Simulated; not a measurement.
# MgO2: an energy map of one atom, part 2 of 2

Aim: for MgO2, map the energy of atom 1 (Mg) over a plane.

DFT r2SCAN, scalar-relativistic, plane waves, PAW. The steps go on from the part before.

## Step 10: Changing settings: mp_grid.shift [0.5, 0.5, 0.5]

Input file input.yaml:

```yaml
crystal:
  lattice:
    - [1.604761016, 0.9265092046, 3.4939788749]
    - [-1.604761016, 0.9265092046, 3.4939788749]
    - [0.0, -1.8530184092, 3.4939788749]
  atoms:
    - { symbol: Mg, position: [-0.0190804435, -0.0190804435, -0.0190804435] }
    - { symbol: O, position: [0.428786, 0.428786, 0.428786] }
    - { symbol: O, position: [0.571214, 0.571214, 0.571214] }
basis:
  ecutwfc: 500
kpoints:
  mp_grid: { grid: [12, 12, 12], shift: [0.5, 0.5, 0.5] }
hamiltonian:
  xc: r2scan
scf:
  occupations: { method: gaussian, width: 0.05 }
output:
  forces: true
  eigenvalues: true
  stress: true
```

On the command line:

```
$ dft run input.yaml --threads 1 --pin off --max-ram 2560MiB --backend cpu --events-out ev --progress --plain --runs-dir out
```

Standard output:

```text
Warning: RAYON_NUM_THREADS=1 ignored (pool sized by the plan → 1); use --threads N
Engine: dft, x86_64-unknown-linux-gnu
Pseudopotentials: kind: paw
Pseudopotential: Mg, paw, valence charge 10, recommended cutoff 500 eV (meta_gga), Mg.paw
Pseudopotential: O, paw, valence charge 6, recommended cutoff 500 eV (meta_gga), O.paw
Functional definition: r2SCAN
  parameter k0 = 0.174
  parameter k1 = 0.065
  parameter a1 = 4.9479
  exchange = r2scan_x(k0 = k0, k1 = k1, a1 = a1)
  correlation = r2scan_c
Crystal: 3 atoms, lattice volume = 31.170 Å³
Basis set: ecut = 500 eV, 775 PW (Γ), exchange–correlation on 120×120×120 points (64 copies of the dense FFT grid, shifted against one another)
Bands: 15, of which v1, the nominal top of the filled ones, is band 11 counted from 1 (10 counted from 0)
Symmetry: 6 space group operations
Space group: R3m (ITA 160), of the structure as read, at distance tolerance 3.1e-5 Å
k-points: 182 of 1728 (time reversal used)
Non-local potential: Mg, projectors of the file, l = 0: 3, l = 1: 2, l = 2: 1
Non-local potential: O, projectors of the file, l = 0: 2, l = 1: 2, l = 2: 1
PAW form: soft (Blöchl's): semilocal exchange-correlation on the pseudo side does not see the compensation charge
PAW frozen core: Mg, regenerated for the run's functional (the file was generated under x = pbe(κ = 0.804, μ = 0.2195149727645171), c = pbe(β = 0.06672455060314922))
PAW frozen core: O, regenerated for the run's functional (the file was generated under x = pbe(κ = 0.804, μ = 0.2195149727645171), c = pbe(β = 0.06672455060314922))
PAW one-centre angular grid: Mg, 302 points (default); XC on 224 Gauss nodes
PAW one-centre angular grid: O, 302 points (default); XC on 160 Gauss nodes
Initial density: superposition of atomic densities (neutral atoms: chi_scale 0, normalization atom), corrected by the library's trained network
Initial wavefunctions: pseudopotential atomic-orbital guess
Functional: x = r2scan, c = r2scan; τ floored in thin density (d = 2e-4 eV/Å³)
SCF iter   1: F=—  HF=-3063.503292 eV  |F-HF|=—  |Δ(HF+E_count)|=         —  Δρ=1.11e-2  dr2=1.33e-2  dr2_τ=1.33e-1  ethr=1.77e-3  ⟨swp⟩=5.5  Hψ=14901  notcnv=0
preconditioner: auto → none  [insulator: Δε(μ)=2.921 eV  Ē_g=17.474 eV  σ=0.050 eV  W_gap=1.00  n_scr=14 (ndim 8)  ℏωp=24.9 eV  f_vac=0.041  D(μ)=0.00/eV (n_scr^D=0)  ε∞_Penn≈3.0]
SCF iter   2: F=—  HF=-3063.576751 eV  |F-HF|=—  |Δ(HF+E_count)|=   7.35e-2  Δρ=5.58e-3  dr2=3.62e-3  dr2_τ=4.07e-4  ethr=6.05e-5  ⟨swp⟩=2.0  Hψ=6905  notcnv=0
SCF iter   3: F=—  HF=-3063.577755 eV  |F-HF|=—  |Δ(HF+E_count)|=   1.00e-3  Δρ=3.87e-3  dr2=3.56e-3  dr2_τ=5.07e-4  ethr=1.64e-5  ⟨swp⟩=2.0  Hψ=4553  notcnv=0
SCF iter   4: F=—  HF=-3063.576942 eV  |F-HF|=—  |Δ(HF+E_count)|=   8.12e-4  Δρ=6.50e-4  dr2=4.35e-5  dr2_τ=7.93e-6  ethr=1.62e-5  ⟨swp⟩=2.1  Hψ=3861  notcnv=0
SCF iter   5: F=—  HF=-3063.576952 eV  |F-HF|=—  |Δ(HF+E_count)|=   9.22e-6  Δρ=1.60e-4  dr2=5.85e-6  dr2_τ=8.75e-7  ethr=1.98e-7  ⟨swp⟩=2.0  Hψ=3778  notcnv=0
SCF iter   6: F=—  HF=-3063.576951 eV  |F-HF|=—  |Δ(HF+E_count)|=   5.26e-7  Δρ=5.22e-5  dr2=3.37e-7  dr2_τ=5.68e-8  ethr=2.66e-8  ⟨swp⟩=2.2  Hψ=3730  notcnv=0
SCF iter   7: F=-3063.576951 eV  HF=-3063.576951 eV  |F-HF|=7.33e-9  |Δ(HF+E_count)|=   3.42e-7  Δρ=1.02e-5  dr2=1.73e-8  dr2_τ=1.91e-9  ethr=4.55e-10  ⟨swp⟩=5.7  Hψ=12148  notcnv=0
SCF 1 converged in 7 iterations: F = -3063.576951 eV  dr2 = 1.73e-8
SCF converged after 7 iterations
Free energy (F): -3063.576951 eV
Harris-Foulkes:  -3063.576951 eV  (|F-HF|=7.33e-9)
Internal energy: -3063.576951 eV  (E = F + TS)
E sigma→0 (E₀):  -3063.576951 eV
Fermi energy:    7.463785 eV
--- Per-component energies (eV) ---
  E_band       = -380.002980
  E_kinetic    = 427.668188
  E_local      = -2152.728029  (includes V_loc(G=0)·N_el)
  E_nonlocal   = 190.936914
  E_hartree    = 752.364654
  E_xc         = -173.947974
  E_vxc        = -251.425917  (∫ρ·V_xc dr)
  E_paw        = -615.330799  (= ΣΔE_a)
  E_vpaw       = -115.788534  (= ΣTr[D̂ρ^β])
  E_aug_tail   = 0.002082  (compensation charges beyond the density's cutoff)
  E_vtau       = 16.603495  (kinetic-family band-sum trace: ∫τ·v_τ [+ j·A + Jᵃ·Aᵃ] dr)
  E_ewald      = -1492.451897
  E_core_change = -0.090090  (= ΣΔE_core)
  E_smearing   = -0.000000  (= −TS)
  E_closure    = 0.000000  (closes the sum)
  Σ components = -3063.576951   (vs F -3063.576951, Δ=0.00e0)
--- Forces (eV/Å), atoms counted from 1 ---
  atom   1  Mg     0.00000000    -0.00000000     1.22959729
  atom   2  O      0.00000000     0.00000000    -0.41819411
  atom   3  O      0.00000000    -0.00000000    -0.81132276
  max |Σ_I F_I| component: 8.04e-5 eV/Å
--- Stress (GPa, compression-positive) ---
       -2.428655       0.000000       0.000000
        0.000000      -2.428655       0.000000
        0.000000       0.000000      -6.527903
  P = ⅓ Tr σ = -3.7951 GPa (-37.951 kbar)
--- Band table (eV; the first three rows and the last of 182) ---
  k-point 0: bands = ["-70.2299", "-35.3601", "-35.3206", "-35.3206", "-16.3303", "-9.5002", "-1.5166", "2.3911", "2.3911", "5.2386", "5.2386", "11.0199", "11.7848", "18.8574", "21.2598"]
  k-point 1: bands = ["-70.2298", "-35.3599", "-35.3230", "-35.3211", "-16.2892", "-9.5545", "-1.4131", "2.1724", "2.3772", "5.1941", "5.2373", "11.0281", "12.0286", "18.6444", "20.7655"]
  k-point 2: bands = ["-70.2294", "-35.3591", "-35.3294", "-35.3224", "-16.1939", "-9.6285", "-1.2375", "1.6673", "2.3229", "5.1013", "5.1574", "11.1170", "12.6008", "18.6053", "19.5574"]
  k-point 181: bands = ["-70.2297", "-35.3634", "-35.3230", "-35.3212", "-15.8251", "-10.9752", "1.0422", "1.8140", "1.8883", "5.8145", "5.9674", "9.0322", "11.9375", "16.5263", "20.3188"]
```

Wall time 9.4 s (1 thread of Intel Xeon 6975P-C (Granite Rapids), shared host); peak memory 0.53 GiB.

```tsv
run	ending	energy change	pressure (GPa)	gap (eV)	force (eV/Å)	cycles	time
step 9	converged	0	-3.8	2.91	1.23	7	14 s
variant	converged	0.0 meV/atom	-3.8	2.95	1.23	7	9.4 s
```

Changing the k-point mesh moves the energy by 0.0 meV/atom, and the gap on the mesh goes from 2.91 to 2.95 eV. The energy is not variational in the mesh, so the sign tells nothing. A gap read on a mesh depends on which points the mesh holds, and a coarse mesh shifts the density too.

## Step 11: p = -0.200, q = -0.100

Input file input.yaml:

```yaml
crystal:
  lattice:
    - [1.604761016, 0.9265092046, 3.4939788749]
    - [-1.604761016, 0.9265092046, 3.4939788749]
    - [0.0, -1.8530184092, 3.4939788749]
  atoms:
    - { symbol: Mg, position: [-0.0718547963, 0.0527743528, -0.0095402218] }
    - { symbol: O, position: [0.428786, 0.428786, 0.428786] }
    - { symbol: O, position: [0.571214, 0.571214, 0.571214] }
basis:
  ecutwfc: 500
kpoints:
  mp_grid: { grid: [12, 12, 12] }
hamiltonian:
  xc: r2scan
scf:
  occupations: { method: gaussian, width: 0.05 }
output:
  forces: true
  stress: true
  eigenvalues: true
```

On the command line:

```
$ dft run input.yaml --threads 1 --pin off --max-ram 2560MiB --backend cpu --events-out ev --progress --plain --runs-dir out
```

Standard output, shortened:

```text
[...]
SCF converged after 7 iterations
Free energy (F): -3063.508968 eV
[...]
E sigma→0 (E₀):  -3063.508968 eV
Fermi energy:    7.416336 eV
[...]
--- Forces (eV/Å), atoms counted from 1 ---
  atom   1  Mg     1.67885019    -0.19215018     0.76826857
  atom   2  O     -0.56565895    -0.20128112     0.11345434
  atom   3  O     -1.11318781     0.39343050    -0.88170305
[...]
--- Stress (GPa, compression-positive) ---
        0.008821      -2.855120       2.137341
       -2.855120      -2.402062      -2.818679
        2.137372      -2.818695      -4.265330
  P = ⅓ Tr σ = -2.2195 GPa (-22.195 kbar)
--- Band table (eV; the first three rows and the last of 868) ---
  k-point 0: bands = ["-70.1700", "-35.2921", "-35.2733", "-35.2618", "-16.3311", "-9.5362", "-1.6089", "2.4170", "2.4982", "5.1264", "5.1689", "11.1743", "11.5280", "19.0686", "20.9028"]
[...]
```

Wall time 43 s (1 thread of Intel Xeon 6975P-C (Granite Rapids), shared host); peak memory 0.91 GiB.

## Step 12: Point p = -0.100, q = -0.200

input.yaml: that of step 11 with these lines changed.

```diff
@@ -6,3 +6,3 @@
   atoms:
-    - { symbol: Mg, position: [-0.0718547963, 0.0527743528, -0.0095402218] }
+    - { symbol: Mg, position: [-0.0502377308, 0.0120768437, -0.0190804435] }
     - { symbol: O, position: [0.428786, 0.428786, 0.428786] }
```

On the command line:

```
$ dft run input.yaml --threads 1 --pin off --max-ram 2560MiB --backend cpu --events-out ev --progress --plain --runs-dir out
```

Standard output, shortened:

```text
Warning: RAYON_NUM_THREADS=1 ignored (pool sized by the plan → 1); use --threads N
[...]
[... 4 set-up lines as earlier in the session ...]
[...]
Crystal: 3 atoms, lattice volume = 31.170 Å³
[...]
  atom   3  O     -0.70619859     0.12919091    -0.90962762
[...]
--- Stress (GPa, compression-positive) ---
       -1.242484      -2.755841       1.942191
       -2.755850      -1.935176      -0.698661
        1.942177      -0.698673      -6.005976
  P = ⅓ Tr σ = -3.0612 GPa (-30.612 kbar)
--- Band table (eV; the first three rows and the last of 868) ---
  k-point 0: bands = ["-70.2207", "-35.3498", "-35.3160", "-35.3095", "-16.3422", "-9.4821", "-1.5665", "2.3561", "2.4331", "5.2120", "5.2340", "11.1376", "11.6472", "19.1087", "20.9338"]
[...]
```

Run time: 42 s. Hardware: 1 thread of Intel Xeon 6975P-C (Granite Rapids), shared host; peak memory 0.91 GiB.

## Step 13: Variant: occupations.method tetrahedron, dr2_threshold 1.0e-09, width left out

input.yaml: that of step 12 with these lines changed.

```diff
@@ -16,6 +16,7 @@
 scf:
-  occupations: { method: gaussian, width: 0.05 }
+  occupations: { method: tetrahedron }
+  convergence: { dr2_threshold: 1.0e-09 }
 output:
   forces: true
+  eigenvalues: true
   stress: true
-  eigenvalues: true
```

On the command line:

```
$ dft run input.yaml --threads 1 --pin off --max-ram 2560MiB --backend cpu --events-out ev --progress --plain --runs-dir out
```

Standard output, shortened:

```text
Warning: output.forces, output.stress, relax.cell or npt_langevin: where a Kohn–Sham band that disperses or a degenerate level is filled in part under the method tetrahedron, the forces or the stress that this run publishes need not agree with its energy (scf.occupations.method in the [...]
Warning: output.stress: scf.convergence.dr2_threshold = 1e-9 eV is looser than the 3e-10 eV advised for a printed stress (1e-10 eV for each atom of the cell: 3). What an SCF threshold leaves in a stress goes as its square root, and in the free energy as the threshold itself, and one [...]
Warning: RAYON_NUM_THREADS=1 ignored (pool sized by the plan → 1); use --threads N
[...]
[... 1 set-up line as earlier in the session ...]
[...]
Free energy (F): -3063.533006 eV
[...]
E sigma→0 (E₀):  -3063.533006 eV
Fermi energy:    5.999708 eV
[...]
--- Forces (eV/Å), atoms counted from 1 ---
  atom   1  Mg     0.88703208    -0.09467943     1.28622028
  atom   2  O     -0.18083750    -0.03451183    -0.37648917
  atom   3  O     -0.70619231     0.12919050    -0.90972234
[...]
--- Stress (GPa, compression-positive) ---
       -1.242283      -2.755800       1.942177
       -2.755808      -1.934977      -0.698658
        1.942158      -0.698669      -6.006567
  P = ⅓ Tr σ = -3.0613 GPa (-30.613 kbar)
--- Band table (eV; the first three rows and the last of 868) ---
  k-point 0: bands = ["-70.2204", "-35.3495", "-35.3157", "-35.3092", "-16.3422", "-9.4822", "-1.5666", "2.3561", "2.4330", "5.2119", "5.2339", "11.1376", "11.6471", "19.1087", "20.9338"]
[...]
```

It took 43 s on 1 thread of Intel Xeon 6975P-C (Granite Rapids), shared host; peak memory 0.91 GiB.

```tsv
run	ending	energy change	pressure (GPa)	gap (eV)	force (eV/Å)	cycles	time
step 12	converged	0	-3.1	2.90	1.57	7	42 s
variant	converged	0.0 meV/atom (σ→0)	-3.1	2.90	1.57	9	43 s
```

The changed input (smearing and convergence setting) leaves the energy the same to the digits printed. Cost: 9 SCF cycles against 7.

## Step 14: p = -0.100, q = 0.000

input.yaml: that of step 12 with these lines changed.

```diff
@@ -6,3 +6,3 @@
   atoms:
-    - { symbol: Mg, position: [-0.0502377308, 0.0120768437, -0.0190804435] }
+    - { symbol: Mg, position: [-0.0311572873, 0.0311572873, 0.0] }
     - { symbol: O, position: [0.428786, 0.428786, 0.428786] }
```

On the command line:

```
$ dft run input.yaml --threads 1 --pin off --max-ram 2560MiB --backend cpu --events-out ev --progress --plain --runs-dir out
```

Standard output, shortened:

```text
Warning: RAYON_NUM_THREADS=1 ignored (pool sized by the plan → 1); use --threads N
[...]
[... 4 set-up lines as earlier in the session ...]
[...]
Crystal: 3 atoms, lattice volume = 31.170 Å³
[...]
  atom   3  O     -0.38455531     0.07029947    -0.28516685
[...]
--- Stress (GPa, compression-positive) ---
       -3.820153       0.000000       0.000000
        0.000000      -4.444932      -0.686785
        0.000000      -0.686791      -6.003322
  P = ⅓ Tr σ = -4.7561 GPa (-47.561 kbar)
--- Band table (eV; the first three rows and the last of 476) ---
  k-point 0: bands = ["-70.1896", "-35.3125", "-35.2852", "-35.2826", "-16.3093", "-9.5085", "-1.6020", "2.5093", "2.5143", "5.1150", "5.1241", "11.2407", "11.5414", "19.0873", "21.0707"]
[...]
```

Run time: 22 s. Hardware: 1 thread of Intel Xeon 6975P-C (Granite Rapids), shared host; peak memory 0.7 GiB.

## Step 15: Changing settings: dispersion d3bj

input.yaml: that of step 14 with these lines changed.

```diff
@@ -15,2 +15,3 @@
   xc: r2scan
+  dispersion: d3bj
 scf:
@@ -19,3 +20,3 @@
   forces: true
+  eigenvalues: true
   stress: true
-  eigenvalues: true
```

On the command line:

```
$ dft run input.yaml --threads 1 --pin off --max-ram 2560MiB --backend cpu --events-out ev --progress --plain --runs-dir out
```

Standard output, shortened:

```text
Warning: the engine holds no damping parameters fitted to this dispersion correction and functional, so the run takes those fitted to r2scan beside the three-body term, which d3bj leaves out (hamiltonian.dispersion, under Limitations)
Warning: RAYON_NUM_THREADS=1 ignored (pool sized by the plan → 1); use --threads N
[...]
[... 4 set-up lines as earlier in the session ...]
[...]
--- Forces (eV/Å), atoms counted from 1 ---
  atom   1  Mg     0.76905086     0.00000000    -0.00000000
  atom   2  O     -0.38451525    -0.07030144     0.28464422
  atom   3  O     -0.38451525     0.07030144    -0.28464422
[...]
--- Stress (GPa, compression-positive) ---
       -5.158376       0.000000       0.000000
        0.000000      -5.783324      -0.686708
        0.000000      -0.686714      -7.307748
  P = ⅓ Tr σ = -6.0831 GPa (-60.831 kbar)
--- Band table (eV; the first three rows and the last of 476) ---
  k-point 0: bands = ["-70.1896", "-35.3125", "-35.2852", "-35.2826", "-16.3093", "-9.5085", "-1.6020", "2.5093", "2.5143", "5.1150", "5.1241", "11.2407", "11.5414", "19.0873", "21.0707"]
[...]
```

Run time: 19 s. Hardware: 1 thread of Intel Xeon 6975P-C (Granite Rapids), shared host; peak memory 0.7 GiB.

```tsv
run	ending	energy change	pressure (GPa)	gap (eV)	force (eV/Å)	cycles	time
step 14	converged	0	-4.8	2.95	0.77	6	22 s
variant	converged	-84.4 meV/atom (offset of the dispersion model)	-6.1	2.95	0.77	6	19 s
```

Changing the dispersion term moves the energy by -84.4 meV/atom, and the pressure goes from -4.8 to -6.1 GPa. The dispersion term adds attraction between atoms and pulls the pressure down.

## Step 16: Point p = 0.000, q = -0.100

input.yaml: that of step 14 with these lines changed.

```diff
@@ -6,3 +6,3 @@
   atoms:
-    - { symbol: Mg, position: [-0.0311572873, 0.0311572873, 0.0] }
+    - { symbol: Mg, position: [-0.0095402218, -0.0095402218, -0.0095402218] }
     - { symbol: O, position: [0.428786, 0.428786, 0.428786] }
```

On the command line:

```
$ dft run input.yaml --threads 1 --pin off --max-ram 2560MiB --backend cpu --events-out ev --progress --plain --runs-dir out
```

Standard output, shortened:

```text
Warning: RAYON_NUM_THREADS=1 ignored (pool sized by the plan → 1); use --threads N
[...]
[... 4 set-up lines as earlier in the session ...]
[...]
Crystal: 3 atoms, lattice volume = 31.170 Å³
[...]
  atom   3  O      0.00000000    -0.00000000    -0.53418137
[...]
--- Stress (GPa, compression-positive) ---
       -4.244598       0.000000       0.000000
        0.000000      -4.244598       0.000000
        0.000000       0.000000      -6.559711
  P = ⅓ Tr σ = -5.0163 GPa (-50.163 kbar)
--- Band table (eV; the first three rows and the last of 189) ---
  k-point 0: bands = ["-70.2071", "-35.3326", "-35.2996", "-35.2996", "-16.3129", "-9.4898", "-1.5874", "2.4889", "2.4889", "5.1470", "5.1470", "11.2186", "11.5917", "19.1015", "21.0862"]
[...]
```

It took 10 s on 1 thread of Intel Xeon 6975P-C (Granite Rapids), shared host; peak memory 0.53 GiB.

## Step 17: p = -0.100, q = -0.100

input.yaml: that of step 16 with these lines changed.

```diff
@@ -6,3 +6,3 @@
   atoms:
-    - { symbol: Mg, position: [-0.0095402218, -0.0095402218, -0.0095402218] }
+    - { symbol: Mg, position: [-0.0406975091, 0.0216170655, -0.0095402218] }
     - { symbol: O, position: [0.428786, 0.428786, 0.428786] }
```

On the command line:

```
$ dft run input.yaml --threads 1 --pin off --max-ram 2560MiB --backend cpu --events-out ev --progress --plain --runs-dir out
```

Standard output, shortened:

```text
[...]
SCF converged after 7 iterations
Free energy (F): -3063.631879 eV
[...]
E sigma→0 (E₀):  -3063.631879 eV
Fermi energy:    7.423442 eV
[...]
--- Forces (eV/Å), atoms counted from 1 ---
  atom   1  Mg     0.79919486    -0.04696636     0.67533898
  atom   2  O     -0.26946485    -0.04975077    -0.05665196
  atom   3  O     -0.52973289     0.09671702    -0.61865109
[...]
--- Stress (GPa, compression-positive) ---
       -3.161017      -1.370217       1.015943
       -1.370222      -3.802904      -0.690493
        1.015934      -0.690503      -6.004647
  P = ⅓ Tr σ = -4.3229 GPa (-43.229 kbar)
--- Band table (eV; the first three rows and the last of 868) ---
  k-point 0: bands = ["-70.1976", "-35.3222", "-35.2935", "-35.2893", "-16.3175", "-9.5016", "-1.5929", "2.4601", "2.5017", "5.1396", "5.1548", "11.2074", "11.5755", "19.0927", "21.0348"]
[...]
```

Wall time 43 s (1 thread of Intel Xeon 6975P-C (Granite Rapids), shared host); peak memory 0.91 GiB.

## Step 18: Changed: n_extra_bands 4

input.yaml: that of step 17 with these lines changed.

```diff
@@ -17,5 +17,6 @@
   occupations: { method: gaussian, width: 0.05 }
+  n_extra_bands: 4
 output:
   forces: true
+  eigenvalues: true
   stress: true
-  eigenvalues: true
```

On the command line:

```
$ dft run input.yaml --threads 1 --pin off --max-ram 2560MiB --backend cpu --events-out ev --progress --plain --runs-dir out
```

Standard output, shortened:

```text
Warning: RAYON_NUM_THREADS=1 ignored (pool sized by the plan → 1); use --threads N
scf.n_extra_bands = 4 over 11 filled bands (N_el = 22.0): the run solves 15 bands
[...]
[... 4 set-up lines as earlier in the session ...]
[...]
Crystal: 3 atoms, lattice volume = 31.170 Å³
[...]
  atom   3  O     -0.52973289     0.09671702    -0.61865109
[...]
--- Stress (GPa, compression-positive) ---
       -3.161017      -1.370217       1.015943
       -1.370222      -3.802904      -0.690493
        1.015934      -0.690503      -6.004647
  P = ⅓ Tr σ = -4.3229 GPa (-43.229 kbar)
--- Band table (eV; the first three rows and the last of 868) ---
  k-point 0: bands = ["-70.1976", "-35.3222", "-35.2935", "-35.2893", "-16.3175", "-9.5016", "-1.5929", "2.4601", "2.5017", "5.1396", "5.1548", "11.2074", "11.5755", "19.0927", "21.0348"]
[...]
```

It took 42 s on 1 thread of Intel Xeon 6975P-C (Granite Rapids), shared host; peak memory 0.91 GiB.

```tsv
run	ending	energy change	pressure (GPa)	gap (eV)	force (eV/Å)	cycles	time
step 17	converged	0	-4.3	2.94	1.05	7	43 s
variant	converged	0.0 meV/atom	-4.3	2.94	1.05	7	42 s
```

The changed keys (n_extra_bands) make no visible difference here (energy 0.0 meV/atom).

## Step 19: Results of the scan

Energy above the undisturbed cell in eV/cell; points alike by symmetry are filled in, and a dash was not computed:

```
 p \ q  -0.200  -0.100  0.000  0.100  0.200
-0.200   0.308   0.195  0.156  0.195  0.308
-0.100   0.171   0.072  0.038  0.072  0.171
 0.000   0.127   0.033  0.000  0.033  0.127
 0.100   0.171   0.072  0.038  0.072  0.171
 0.200   0.308   0.195  0.156  0.195  0.308
```

Pressure in GPa:

| p \ q | -0.200 | -0.100 | 0.000 | 0.100 | 0.200 |
| --- | --- | --- | --- | --- | --- |
| -0.200 | -0.8 | -2.2 | -2.7 | -2.2 | -0.8 |
| -0.100 | -3.1 | -4.3 | -4.8 | -4.3 | -3.1 |
| 0.000 | -3.8 | -5.0 | -5.4 | -5.0 | -3.8 |
| 0.100 | -3.1 | -4.3 | -4.8 | -4.3 | -3.1 |
| 0.200 | -0.8 | -2.2 | -2.7 | -2.2 | -0.8 |

Gap on the mesh in eV:

```
 p \ q  -0.200  -0.100  0.000  0.100  0.200
-0.200    2.90    2.94   2.95   2.94   2.90
-0.100    2.90    2.94   2.95   2.94   2.90
 0.000    2.91    2.94   2.95   2.94   2.91
 0.100    2.90    2.94   2.95   2.94   2.90
 0.200    2.90    2.94   2.95   2.94   2.90
```

## Step 20: Outcome

The summary covers parts 1 to 2.

| quantity | value |
| --- | --- |
| highest point | 0.308 eV/cell at (p, q) = (-0.200, -0.200) |
| lowest point away from the origin | 0.033 eV/cell at (0.000, -0.100) |
| step 5, run with xc pbesol, ecutwfc left out (against step 4) | converged; the pressure goes from -0.8 to -0.3 GPa; the gap on the mesh goes from 2.90 to 2.18 eV |
| step 7, run with mixing.algorithm anderson, mixing.beta 1.0, mixing.ndim 1, preconditioner none (against step 6) | out of time, 33 SCF cycles |
| step 10, run with mp_grid.shift [0.5, 0.5, 0.5] (against step 9) | 0.0 meV/atom; the gap on the mesh goes from 2.91 to 2.95 eV |
| step 13, run with occupations.method tetrahedron, dr2_threshold 1.0e-09, width left out (against step 12) | 0.0 meV/atom |
| step 15, run with dispersion d3bj (against step 14) | -84.4 meV/atom; the pressure goes from -4.8 to -6.1 GPa |
| step 18, run with n_extra_bands 4 (against step 17) | 0.0 meV/atom |

What this shows: The undisturbed cell is the lowest computed point. Read as harmonic, the points at ±0.100 Å give force constants of 7.63 eV/Å² along p and 6.51 eV/Å² along q: the atom moves more easily along q. The gap on the mesh runs from 2.90 to 2.95 eV over the map.
